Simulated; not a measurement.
# AlN: random displacements

The task, for AlN: compute energies and forces of randomly disturbed cells.

Program: an electronic-structure code. Level of theory: DFT PBE, scalar-relativistic, plane waves, PAW. These are calculated values, not measurements.

## 1. The structure to begin with

The structure is cubic, space group F-43m (No. 216). Conventional cell: a = 4.368 Å, b = 4.368 Å, c = 4.368 Å, α = 90.00°, β = 90.00°, γ = 90.00°. Around Al (site symmetry -43m) lie 4 N at 1.89 Å. N (site symmetry -43m) is surrounded by 4 Al at 1.89 Å.

Structure file:

```cif
data_structure
_symmetry_space_group_name_H-M 'F-43m'
_symmetry_Int_Tables_number 216
_cell_length_a 4.3680
_cell_length_b 4.3680
_cell_length_c 4.3680
_cell_angle_alpha 90.000
_cell_angle_beta 90.000
_cell_angle_gamma 90.000
_cell_volume 83.34
loop_
_atom_site_label
_atom_site_type_symbol
_atom_site_symmetry_multiplicity
_atom_site_Wyckoff_symbol
_atom_site_fract_x
_atom_site_fract_y
_atom_site_fract_z
_atom_site_occupancy
Al1 Al 4 a 0.00000 0.00000 0.00000 1
N1 N 4 c 0.25000 0.25000 0.25000 1
```

Source of the structure: the Materials Project (structure only).

## 2. Probe: one point at the start

Input file input.yaml:

```yaml
crystal:
  lattice:
    - [0.0, 2.1839935596, 2.1839935596]
    - [2.1839935596, 0.0, 2.1839935596]
    - [2.1839935596, 2.1839935596, 0.0]
  atoms:
    - { symbol: Al, position: [0.0, 0.0, 0.0] }
    - { symbol: "N", position: [0.75, 0.75, 0.75] }
basis:
  ecutwfc: 520.0
kpoints:
  mp_grid: { grid: [8, 8, 8] }
hamiltonian:
  xc: pbe
scf:
  occupations: { method: gaussian, width: 0.1 }
output:
  forces: true
  stress: true
  eigenvalues: true
```

On the command line:

```bash
$ dft run input.yaml --threads 1 --pin off --max-ram 2560MiB --backend cpu --events-out ev --progress --plain --runs-dir out
```

Standard output (excerpt; [...] marks lines left out):

```text
Warning: RAYON_NUM_THREADS=1 ignored (pool sized by the plan → 1); use --threads N
[...]
Pseudopotentials: kind: paw
Pseudopotential: Al, paw, valence charge 3, recommended cutoff 420 eV (normal), Al.paw
Pseudopotential: N, paw, valence charge 5, recommended cutoff 420 eV (normal), N.paw
Functional definition: PBE
[...]
Crystal: 2 atoms, lattice volume = 20.835 Å³
Basis set: ecut = 520 eV, 537 PW (Γ), exchange–correlation on 48×48×48 points (8 copies of the dense FFT grid, shifted against one another)
Bands: 8, of which v1, the nominal top of the filled ones, is band 4 counted from 1 (3 counted from 0)
Symmetry: 24 space group operations
Space group: F-43m (ITA 216), of the structure as read, at distance tolerance 2.8e-5 Å
k-points: 29 of 512 (time reversal used)
[...]
SCF iter   1: F=—  HF=-924.207965 eV  |F-HF|=—  |Δ(HF+E_count)|=         —  Δρ=1.01e-3  dr2=5.25e-5  ethr=1.77e-3  ⟨swp⟩=4.6  Hψ=1666  notcnv=0
[...]
SCF iter   6: F=-924.208159 eV  HF=-924.208159 eV  |F-HF|=2.05e-12  |Δ(HF+E_count)|=   2.47e-9  Δρ=1.41e-7  dr2=1.19e-12  ethr=9.85e-12  ⟨swp⟩=1.2  Hψ=693  notcnv=0
[...]
SCF converged after 6 iterations
Free energy (F): -924.208159 eV
[...]
E sigma→0 (E₀):  -924.208159 eV
Fermi energy:    8.633855 eV
[...]
--- Forces (eV/Å), atoms counted from 1 ---
  atom   1  Al    -0.00000000     0.00000000     0.00000000
  atom   2  N      0.00000000    -0.00000000    -0.00000000
[...]
--- Stress (GPa, compression-positive) ---
        4.858854      -0.000000      -0.000000
        0.000000       4.858854       0.000000
       -0.000000       0.000000       4.858854
  P = ⅓ Tr σ = 4.8589 GPa (48.589 kbar)
--- Band table (eV; the first three rows and the last of 29) ---
  k-point 0: bands = ["-7.9963", "6.9711", "6.9711", "6.9711", "11.1581", "19.5519", "19.5519", "19.5519"]
[...]
```

Wall time 0.96 s (1 thread of Intel Xeon Platinum 8259CL at 2.50GHz (Skylake/Cascade Lake), shared host); peak memory 0.32 GiB.

The cell is taken as given, not relaxed at this level.

## 3. The undisturbed cell

Input file input.yaml:

```yaml
crystal:
  lattice:
    - [4.3679871192, 0.0, 0.0]
    - [0.0, -4.3679871192, 0.0]
    - [0.0, 0.0, -4.3679871192]
  atoms:
    - { symbol: Al, position: [0.0, 0.5, 0.5] }
    - { symbol: Al, position: [0.5, 0.0, 0.5] }
    - { symbol: Al, position: [0.5, 0.5, 0.0] }
    - { symbol: Al, position: [0.0, 0.0, 0.0] }
    - { symbol: "N", position: [0.75, 0.75, 0.75] }
    - { symbol: "N", position: [0.25, 0.25, 0.75] }
    - { symbol: "N", position: [0.25, 0.75, 0.25] }
    - { symbol: "N", position: [0.75, 0.25, 0.25] }
basis:
  ecutwfc: 520.0
kpoints:
  mp_grid: { grid: [6, 6, 6] }
hamiltonian:
  xc: pbe
scf:
  occupations: { method: gaussian, width: 0.05 }
output:
  forces: true
  stress: true
  eigenvalues: true
```

On the command line:

```bash
$ dft run input.yaml --threads 1 --pin off --max-ram 2560MiB --backend cpu --events-out ev --progress --plain --runs-dir out
```

Standard output:

```text
Warning: RAYON_NUM_THREADS=1 ignored (pool sized by the plan → 1); use --threads N
Engine: dft, x86_64-unknown-linux-gnu
[... 4 set-up lines as earlier in the session ...]
  parameter kappa = 0.804
  parameter beta = 0.06672455060314922
  exchange = pbe_x(kappa = kappa, mu = beta*pi^2/3)
  correlation = pbe_c(beta = beta)
Crystal: 8 atoms, lattice volume = 83.338 Å³
Basis set: ecut = 520 eV, 2205 PW (Γ), exchange–correlation on 72×72×72 points (8 copies of the dense FFT grid, shifted against one another)
Bands: 24, of which v1, the nominal top of the filled ones, is band 16 counted from 1 (15 counted from 0)
Symmetry: 96 space group operations
Space group: F-43m (ITA 216), of the structure as read, at distance tolerance 4.4e-5 Å
k-points: 20 of 216 (time reversal used)
Non-local potential: Al, projectors of the file, l = 0: 2, l = 1: 2, l = 2: 1
Non-local potential: N, projectors of the file, l = 0: 2, l = 1: 2, l = 2: 1
PAW form: soft (Blöchl's): semilocal exchange-correlation on the pseudo side does not see the compensation charge
PAW one-centre angular grid: Al, 110 points (default); XC on 64 Gauss nodes
PAW one-centre angular grid: N, 110 points (default); XC on 64 Gauss nodes
Initial density: superposition of atomic densities (neutral atoms: chi_scale 0, normalization atom), corrected by the library's trained network
Initial wavefunctions: pseudopotential atomic-orbital guess
Functional: x = pbe(κ = 0.804, μ = 0.2195149727645171), c = pbe(β = 0.06672455060314922)
SCF iter   1: F=—  HF=-3696.832900 eV  |F-HF|=—  |Δ(HF+E_count)|=         —  Δρ=9.71e-4  dr2=1.71e-4  ethr=1.77e-3  ⟨swp⟩=7.0  Hψ=2663  notcnv=0
preconditioner: auto → Resta (q_TF=auto, 2.326 Å⁻¹)  ε∞=4.0  [insulator: Δε(μ)=3.328 eV  Ē_g=13.211 eV  σ=0.050 eV  W_gap=1.00  n_scr=18 (ndim 8)  ℏωp=23.0 eV  f_vac=0.000  D(μ)=0.00/eV (n_scr^D=0)  ε∞_Penn≈4.0]
SCF iter   2: F=—  HF=-3696.833028 eV  |F-HF|=—  |Δ(HF+E_count)|=   1.29e-4  Δρ=4.70e-4  dr2=5.08e-5  ethr=5.36e-7  ⟨swp⟩=2.2  Hψ=954  notcnv=0  defer=1
SCF iter   3: F=—  HF=-3696.833101 eV  |F-HF|=—  |Δ(HF+E_count)|=   7.25e-5  Δρ=1.05e-4  dr2=4.18e-6  ethr=1.59e-7  ⟨swp⟩=2.9  Hψ=795  notcnv=0  defer=1
automatic band count: iteration 3 solves 22 bands in place of 24: the levels show a gap, and the empty bands left out lie too high to hold charge; the band table lists the bands solved (type scf.n_extra_bands for more)
SCF iter   4: F=—  HF=-3696.833104 eV  |F-HF|=—  |Δ(HF+E_count)|=   3.37e-6  Δρ=1.89e-5  dr2=2.62e-7  ethr=1.31e-8  ⟨swp⟩=2.5  Hψ=729  notcnv=0  defer=1
iter 5 did not close the SCF: its close was put off for the readings that it lacked (scf_convergence_deferred on its scf_iter line)
SCF iter   5: F=-3696.833104 eV  HF=-3696.833104 eV  |F-HF|=3.81e-8  |Δ(HF+E_count)|=   1.04e-7  Δρ=7.83e-6  dr2=4.55e-8  ethr=8.20e-10  ⟨swp⟩=2.5  Hψ=716  notcnv=0  defer=1
SCF iter   6: F=-3696.833104 eV  HF=-3696.833104 eV  |F-HF|=8.60e-10  |Δ(HF+E_count)|=   1.56e-8  Δρ=2.18e-6  dr2=1.50e-9  ethr=1.42e-10  ⟨swp⟩=5.2  Hψ=1647  notcnv=0
SCF 1 converged in 6 iterations: F = -3696.833104 eV  dr2 = 1.50e-9
SCF converged after 6 iterations
Free energy (F): -3696.833104 eV
Harris-Foulkes:  -3696.833104 eV  (|F-HF|=8.60e-10)
Internal energy: -3696.833104 eV  (E = F + TS)
E sigma→0 (E₀):  -3696.833104 eV
Fermi energy:    8.633740 eV
--- Per-component energies (eV) ---
  E_band       = 61.558669
  E_kinetic    = 637.642825
  E_local      = -891.181675  (includes V_loc(G=0)·N_el)
  E_nonlocal   = 222.499709
  E_hartree    = 308.846258
  E_xc         = -407.304334
  E_vxc        = -431.779321  (∫ρ·V_xc dr)
  E_paw        = -2380.921706  (= ΣΔE_a)
  E_vpaw       = -93.315333  (= ΣTr[D̂ρ^β])
  E_aug_tail   = 0.000040  (compensation charges beyond the density's cutoff)
  E_ewald      = -1186.414221
  E_smearing   = -0.000000  (= −TS)
  E_closure    = 0.000000  (closes the sum)
  Σ components = -3696.833104   (vs F -3696.833104, Δ=0.00e0)
--- Forces (eV/Å), atoms counted from 1 ---
  atom   1  Al     0.00000000     0.00000000     0.00000000
  atom   2  Al     0.00000000     0.00000000     0.00000000
  atom   3  Al     0.00000000     0.00000000     0.00000000
  atom   4  Al     0.00000000     0.00000000    -0.00000000
  atom   5  N     -0.00000000    -0.00000000     0.00000000
  atom   6  N     -0.00000000    -0.00000000    -0.00000000
  atom   7  N     -0.00000000    -0.00000000    -0.00000000
  atom   8  N     -0.00000000    -0.00000000     0.00000000
  max |Σ_I F_I| component: 2.66e-16 eV/Å
--- Stress (GPa, compression-positive) ---
        4.859518       0.000000      -0.000000
       -0.000000       4.859518      -0.000000
       -0.000000      -0.000000       4.859518
  P = ⅓ Tr σ = 4.8595 GPa (48.595 kbar)
--- Band table (eV; the first three rows and the last of 20) ---
  k-point 0: bands = ["-7.9964", "-5.3183", "-5.3183", "-5.3183", "2.0764", "2.0764", "2.0764", "5.2033", "5.2033", "5.2033", "5.2033", "5.2033", "5.2033", "6.9709", "6.9709", "6.9709", "10.2966", "10.2966", "10.2966", "11.1580", "15.5941", "15.5941"]
  k-point 1: bands = ["-7.8606", "-5.5691", "-5.3046", "-5.3046", "2.2286", "2.2286", "2.3558", "4.9050", "4.9050", "4.9292", "4.9292", "5.3019", "5.3019", "6.3869", "6.8261", "6.8261", "10.7046", "10.9096", "10.9096", "11.7947", "15.7878", "16.0837"]
  k-point 2: bands = ["-7.4685", "-6.1743", "-5.2769", "-5.2769", "2.6663", "2.6663", "3.0839", "4.1992", "4.1992", "4.4791", "4.4791", "5.2455", "5.5825", "5.5825", "6.4552", "6.4552", "11.7907", "12.2203", "12.2203", "12.8631", "16.3581", "17.2857"]
  k-point 19: bands = ["-5.9524", "-5.9524", "-5.9524", "-5.9524", "1.1275", "1.1275", "1.1275", "1.1275", "6.4934", "6.4934", "6.4934", "6.4934", "6.4934", "6.4934", "6.4934", "6.4934", "14.3543", "14.3543", "14.3543", "14.3543", "16.8321", "16.8321"]
```

Run time: 4.4 s. Hardware: 1 thread of Intel Xeon Platinum 8259CL at 2.50GHz (Skylake/Cascade Lake), shared host; peak memory 0.38 GiB.

The cell is repeated 4 times, 8 atoms in all. Reference values: F = -3696.8331 eV; pressure 4.86 GPa; largest force 0.000 eV/Å; gap on the mesh 3.33 eV.

## 4. Next: random displacements

All atoms are moved at random with no net shift, in some cells together with a random strain.

## 5. Point rms move = 0.290 Å

Input file input.yaml:

```yaml
crystal:
  lattice:
    - [4.4136965063, -0.0104965678, -0.008834391]
    - [0.0104965678, -4.4187716362, -0.0056695746]
    - [0.008834391, -0.0056695746, -4.4667899621]
  atoms:
    - { symbol: Al, position: [0.0220181292, 0.4730482209, 0.4931681313] }
    - { symbol: Al, position: [0.4225935936, 0.0110397231, 0.5256719061] }
    - { symbol: Al, position: [0.498174394, 0.4882685446, 0.0053543031] }
    - { symbol: Al, position: [-0.0124985272, 0.0438234325, 0.0016969501] }
    - { symbol: "N", position: [0.712138528, 0.7489352165, 0.6748994343] }
    - { symbol: "N", position: [0.2425105496, 0.1747633044, 0.807609475] }
    - { symbol: "N", position: [0.3133762064, 0.7684250297, 0.2526352987] }
    - { symbol: "N", position: [0.8016871263, 0.2916965283, 0.2389645014] }
basis:
  ecutwfc: 520.0
kpoints:
  mp_grid: { grid: [6, 6, 6] }
hamiltonian:
  xc: pbe
scf:
  occupations: { method: gaussian, width: 0.05 }
output:
  forces: true
  stress: true
  eigenvalues: true
```

On the command line:

```bash
$ dft run input.yaml --threads 1 --pin off --max-ram 2560MiB --backend cpu --events-out ev --progress --plain --runs-dir out
```

Standard output (excerpt; [...] marks lines left out):

```text
Warning: RAYON_NUM_THREADS=1 ignored (pool sized by the plan → 1); use --threads N
[...]
[... 4 set-up lines as earlier in the session ...]
[...]
Crystal: 8 atoms, lattice volume = 87.115 Å³
Basis set: ecut = 520 eV, 2349 PW (Γ), exchange–correlation on 72×72×72 points (8 copies of the dense FFT grid, shifted against one another)
Bands: 24, of which v1, the nominal top of the filled ones, is band 16 counted from 1 (15 counted from 0)
Symmetry: 1 space group operations
Space group: P1 (ITA 1), of the structure as read, at distance tolerance 4.4e-5 Å
k-points: 112 of 216 (time reversal used)
[...]
SCF converged after 6 iterations
Free energy (F): -3690.156359 eV
[...]
E sigma→0 (E₀):  -3690.156359 eV
Fermi energy:    7.984749 eV
[...]
--- Forces (eV/Å), atoms counted from 1 ---
  atom   1  Al    -0.20735306    -4.30449376    -2.03987878
  atom   2  Al     6.15935304     2.18086745     1.86248053
  atom   3  Al     1.60376583    -1.54219542     0.77930700
  atom   4  Al    -6.87351656     8.30484880    -4.60098541
  atom   5  N      2.35131340     1.04737596    -3.74467377
  atom   6  N      5.55933311    -9.45661197     4.85959567
  atom   7  N     -4.55606724     2.61445559     2.24571660
  atom   8  N     -4.03681002     1.15572208     0.63846891
[...]
--- Stress (GPa, compression-positive) ---
       19.513959      -3.127771      13.617532
       -3.127686       9.171785       9.891067
       13.617498       9.890870      26.805227
  P = ⅓ Tr σ = 18.4970 GPa (184.970 kbar)
--- Band table (eV; the first three rows and the last of 112) ---
[... band rows left out ...]
[...]
```

It took 26 s on 1 thread of Intel Xeon Platinum 8259CL at 2.50GHz (Skylake/Cascade Lake), shared host; peak memory 0.56 GiB.

## 6. Variant: xc_grid 1, ecutrho_ratio 4

input.yaml: that of step 5 with these lines changed.

```diff
@@ -16,2 +16,4 @@
   ecutwfc: 520.0
+  xc_grid: 1
+  ecutrho_ratio: 4
 kpoints:
@@ -24,3 +26,3 @@
   forces: true
+  eigenvalues: true
   stress: true
-  eigenvalues: true
```

On the command line:

```bash
$ dft run input.yaml --threads 1 --pin off --max-ram 2560MiB --backend cpu --events-out ev --progress --plain --runs-dir out
```

Standard output (excerpt; [...] marks lines left out):

```text
Warning: RAYON_NUM_THREADS=1 ignored (pool sized by the plan → 1); use --threads N
[...]
[... 4 set-up lines as earlier in the session ...]
[...]
Crystal: 8 atoms, lattice volume = 87.115 Å³
Basis set: ecut = 520 eV, 2349 PW (Γ)
Bands: 24, of which v1, the nominal top of the filled ones, is band 16 counted from 1 (15 counted from 0)
[... 2 set-up lines as earlier in the session ...]
k-points: 112 of 216 (time reversal used)
[...]
SCF iter   1: F=—  HF=-3690.157835 eV  |F-HF|=—  |Δ(HF+E_count)|=         —  Δρ=3.88e-3  dr2=1.21e-2  ethr=1.77e-3  ⟨swp⟩=6.7  Hψ=15708  notcnv=0  defer=29
[...]
SCF iter   6: F=-3690.156366 eV  HF=-3690.156366 eV  |F-HF|=2.06e-9  |Δ(HF+E_count)|=   4.32e-8  Δρ=4.89e-6  dr2=1.72e-8  ethr=3.13e-10  ⟨swp⟩=8.0  Hψ=11327  notcnv=0
[...]
SCF converged after 6 iterations
Free energy (F): -3690.156366 eV
[...]
E sigma→0 (E₀):  -3690.156366 eV
Fermi energy:    7.984749 eV
[...]
--- Forces (eV/Å), atoms counted from 1 ---
  atom   1  Al    -0.20742897    -4.30450530    -2.03989946
  atom   2  Al     6.15944749     2.18094866     1.86213262
  atom   3  Al     1.60362779    -1.54219218     0.77926231
  atom   4  Al    -6.87360205     8.30474106    -4.60088639
  atom   5  N      2.35132359     1.04740017    -3.74470362
  atom   6  N      5.55929990    -9.45664081     4.85961209
  atom   7  N     -4.55604527     2.61443827     2.24570104
  atom   8  N     -4.03681324     1.15572095     0.63846862
[...]
--- Stress (GPa, compression-positive) ---
       19.514428      -3.127682      13.617636
       -3.127596       9.171328       9.891156
       13.617602       9.890959      26.806214
  P = ⅓ Tr σ = 18.4973 GPa (184.973 kbar)
--- Band table (eV; the first three rows and the last of 112) ---
[... band rows left out ...]
[...]
```

It took 25 s on 1 thread of Intel Xeon Platinum 8259CL at 2.50GHz (Skylake/Cascade Lake), shared host; peak memory 0.56 GiB.

```tsv
run	ending	energy change	pressure (GPa)	gap (eV)	force (eV/Å)	cycles	time
step 5	converged	0	18.5	0.84	12.00	6	26 s
variant	converged	0.0 meV/atom	18.5	0.84	12.00	6	25 s
```

Changing the numerical grids hardly moves the energy: 0.0 meV/atom.

## 7. Point rms move = 0.061 Å

Input file input.yaml:

```yaml
crystal:
  lattice:
    - [4.4013940234, -0.0234881674, 0.0325616784]
    - [0.0234881674, -4.3638539392, 0.0219029386]
    - [-0.0325616784, 0.0219029386, -4.4018479793]
  atoms:
    - { symbol: Al, position: [0.002591672, 0.4932371596, 0.511291485] }
    - { symbol: Al, position: [0.5047896128, -0.0154406747, 0.4939134949] }
    - { symbol: Al, position: [0.5062319079, 0.4976790184, -0.0103107284] }
    - { symbol: Al, position: [-0.0069935234, -0.0040700659, -0.005458222] }
    - { symbol: "N", position: [0.7546165323, 0.755171313, 0.7452437049] }
    - { symbol: "N", position: [0.243967213, 0.2661653274, 0.7411130263] }
    - { symbol: "N", position: [0.2488062106, 0.7526677123, 0.255997753] }
    - { symbol: "N", position: [0.7459903749, 0.25459021, 0.2682094864] }
basis:
  ecutwfc: 520.0
kpoints:
  mp_grid: { grid: [6, 6, 6] }
hamiltonian:
  xc: pbe
scf:
  occupations: { method: gaussian, width: 0.05 }
output:
  forces: true
  stress: true
  eigenvalues: true
```

On the command line:

```bash
$ dft run input.yaml --threads 1 --pin off --max-ram 2560MiB --backend cpu --events-out ev --progress --plain --runs-dir out
```

Standard output (excerpt; [...] marks lines left out):

```text
Warning: RAYON_NUM_THREADS=1 ignored (pool sized by the plan → 1); use --threads N
[...]
[... 4 set-up lines as earlier in the session ...]
[...]
Crystal: 8 atoms, lattice volume = 84.537 Å³
Basis set: ecut = 520 eV, 2287 PW (Γ), exchange–correlation on 72×72×72 points (8 copies of the dense FFT grid, shifted against one another)
Bands: 24, of which v1, the nominal top of the filled ones, is band 16 counted from 1 (15 counted from 0)
[... 2 set-up lines as earlier in the session ...]
k-points: 112 of 216 (time reversal used)
[...]
SCF iter   1: F=—  HF=-3696.408898 eV  |F-HF|=—  |Δ(HF+E_count)|=         —  Δρ=1.14e-3  dr2=5.28e-4  ethr=1.77e-3  ⟨swp⟩=7.0  Hψ=15627  notcnv=0
[...]
SCF converged after 6 iterations
Free energy (F): -3696.409185 eV
[...]
E sigma→0 (E₀):  -3696.409185 eV
Fermi energy:    8.464776 eV
[...]
--- Forces (eV/Å), atoms counted from 1 ---
  atom   1  Al    -0.42529531    -1.26263970     1.73745699
  atom   2  Al    -0.63377497    -1.57002593    -0.17126847
  atom   3  Al    -0.44783367    -0.25145767    -1.07338539
  atom   4  Al     0.90443181    -1.05222176    -0.99332394
  atom   5  N     -0.43204167     0.69593281    -0.57820959
  atom   6  N      1.23964936     2.27606054    -1.48744784
  atom   7  N     -0.27279340     0.63066404     1.00168511
  atom   8  N      0.06766450     0.53367897     1.56449472
[...]
--- Stress (GPa, compression-positive) ---
        3.897147       1.616997      -7.704111
        1.617001       4.137550       0.955122
       -7.704142       0.955131       2.960253
  P = ⅓ Tr σ = 3.6650 GPa (36.650 kbar)
--- Band table (eV; the first three rows and the last of 112) ---
[... band rows left out ...]
[...]
```

Wall time 23 s (1 thread of Intel Xeon Platinum 8259CL at 2.50GHz (Skylake/Cascade Lake), shared host); peak memory 0.56 GiB.

## 8. Variant: xc rpbe

input.yaml: that of step 7 with these lines changed.

```diff
@@ -19,3 +19,3 @@
 hamiltonian:
-  xc: pbe
+  xc: rpbe
 scf:
@@ -24,3 +24,3 @@
   forces: true
+  eigenvalues: true
   stress: true
-  eigenvalues: true
```

On the command line:

```bash
$ dft run input.yaml --threads 1 --pin off --max-ram 2560MiB --backend cpu --events-out ev --progress --plain --runs-dir out
```

Standard output (excerpt; [...] marks lines left out):

```text
Warning: RAYON_NUM_THREADS=1 ignored (pool sized by the plan → 1); use --threads N
[...]
[... 3 set-up lines as earlier in the session ...]
Functional definition: RPBE
[...]
Crystal: 8 atoms, lattice volume = 84.537 Å³
Basis set: ecut = 520 eV, 2287 PW (Γ), exchange–correlation on 72×72×72 points (8 copies of the dense FFT grid, shifted against one another)
Bands: 24, of which v1, the nominal top of the filled ones, is band 16 counted from 1 (15 counted from 0)
[... 2 set-up lines as earlier in the session ...]
k-points: 112 of 216 (time reversal used)
[...]
SCF iter   1: F=—  HF=-3713.865203 eV  |F-HF|=—  |Δ(HF+E_count)|=         —  Δρ=2.61e-3  dr2=5.43e-3  ethr=1.77e-3  ⟨swp⟩=7.0  Hψ=15627  notcnv=0
[...]
SCF converged after 6 iterations
Free energy (F): -3713.863930 eV
[...]
E sigma→0 (E₀):  -3713.863930 eV
Fermi energy:    8.605290 eV
[...]
--- Forces (eV/Å), atoms counted from 1 ---
  atom   1  Al    -0.43254146    -1.29001027     1.76527385
  atom   2  Al    -0.64276596    -1.58960241    -0.18089979
  atom   3  Al    -0.44084445    -0.25826731    -1.08093565
  atom   4  Al     0.91828818    -1.07714144    -1.00180966
  atom   5  N     -0.43993039     0.70653412    -0.58698456
  atom   6  N      1.26143051     2.32252248    -1.51071172
  atom   7  N     -0.28826184     0.64890300     1.01680232
  atom   8  N      0.06462341     0.53704338     1.57926297
[...]
--- Stress (GPa, compression-positive) ---
        7.520774       1.577439      -7.955924
        1.577444       7.712612       0.935481
       -7.955964       0.935493       6.567279
  P = ⅓ Tr σ = 7.2669 GPa (72.669 kbar)
--- Band table (eV; the first three rows and the last of 112) ---
[... band rows left out ...]
[...]
```

Wall time 24 s (1 thread of Intel Xeon Platinum 8259CL at 2.50GHz (Skylake/Cascade Lake), shared host); peak memory 0.56 GiB.

```tsv
run	ending	energy change	pressure (GPa)	gap (eV)	force (eV/Å)	cycles	time
step 7	converged	-	3.7	2.86	2.99	6	23 s
variant	converged	not comparable	7.3	2.90	3.04	6	24 s
```

Total energies don't compare across a change of functional; the pressure goes from 3.7 to 7.3 GPa, the gap on the mesh goes from 2.86 to 2.90 eV and the largest force goes from 2.99 to 3.04 eV/Å. At this fixed cell a higher pressure means that this functional prefers a larger volume than the reference.

(Continued in part 2 of 2.)
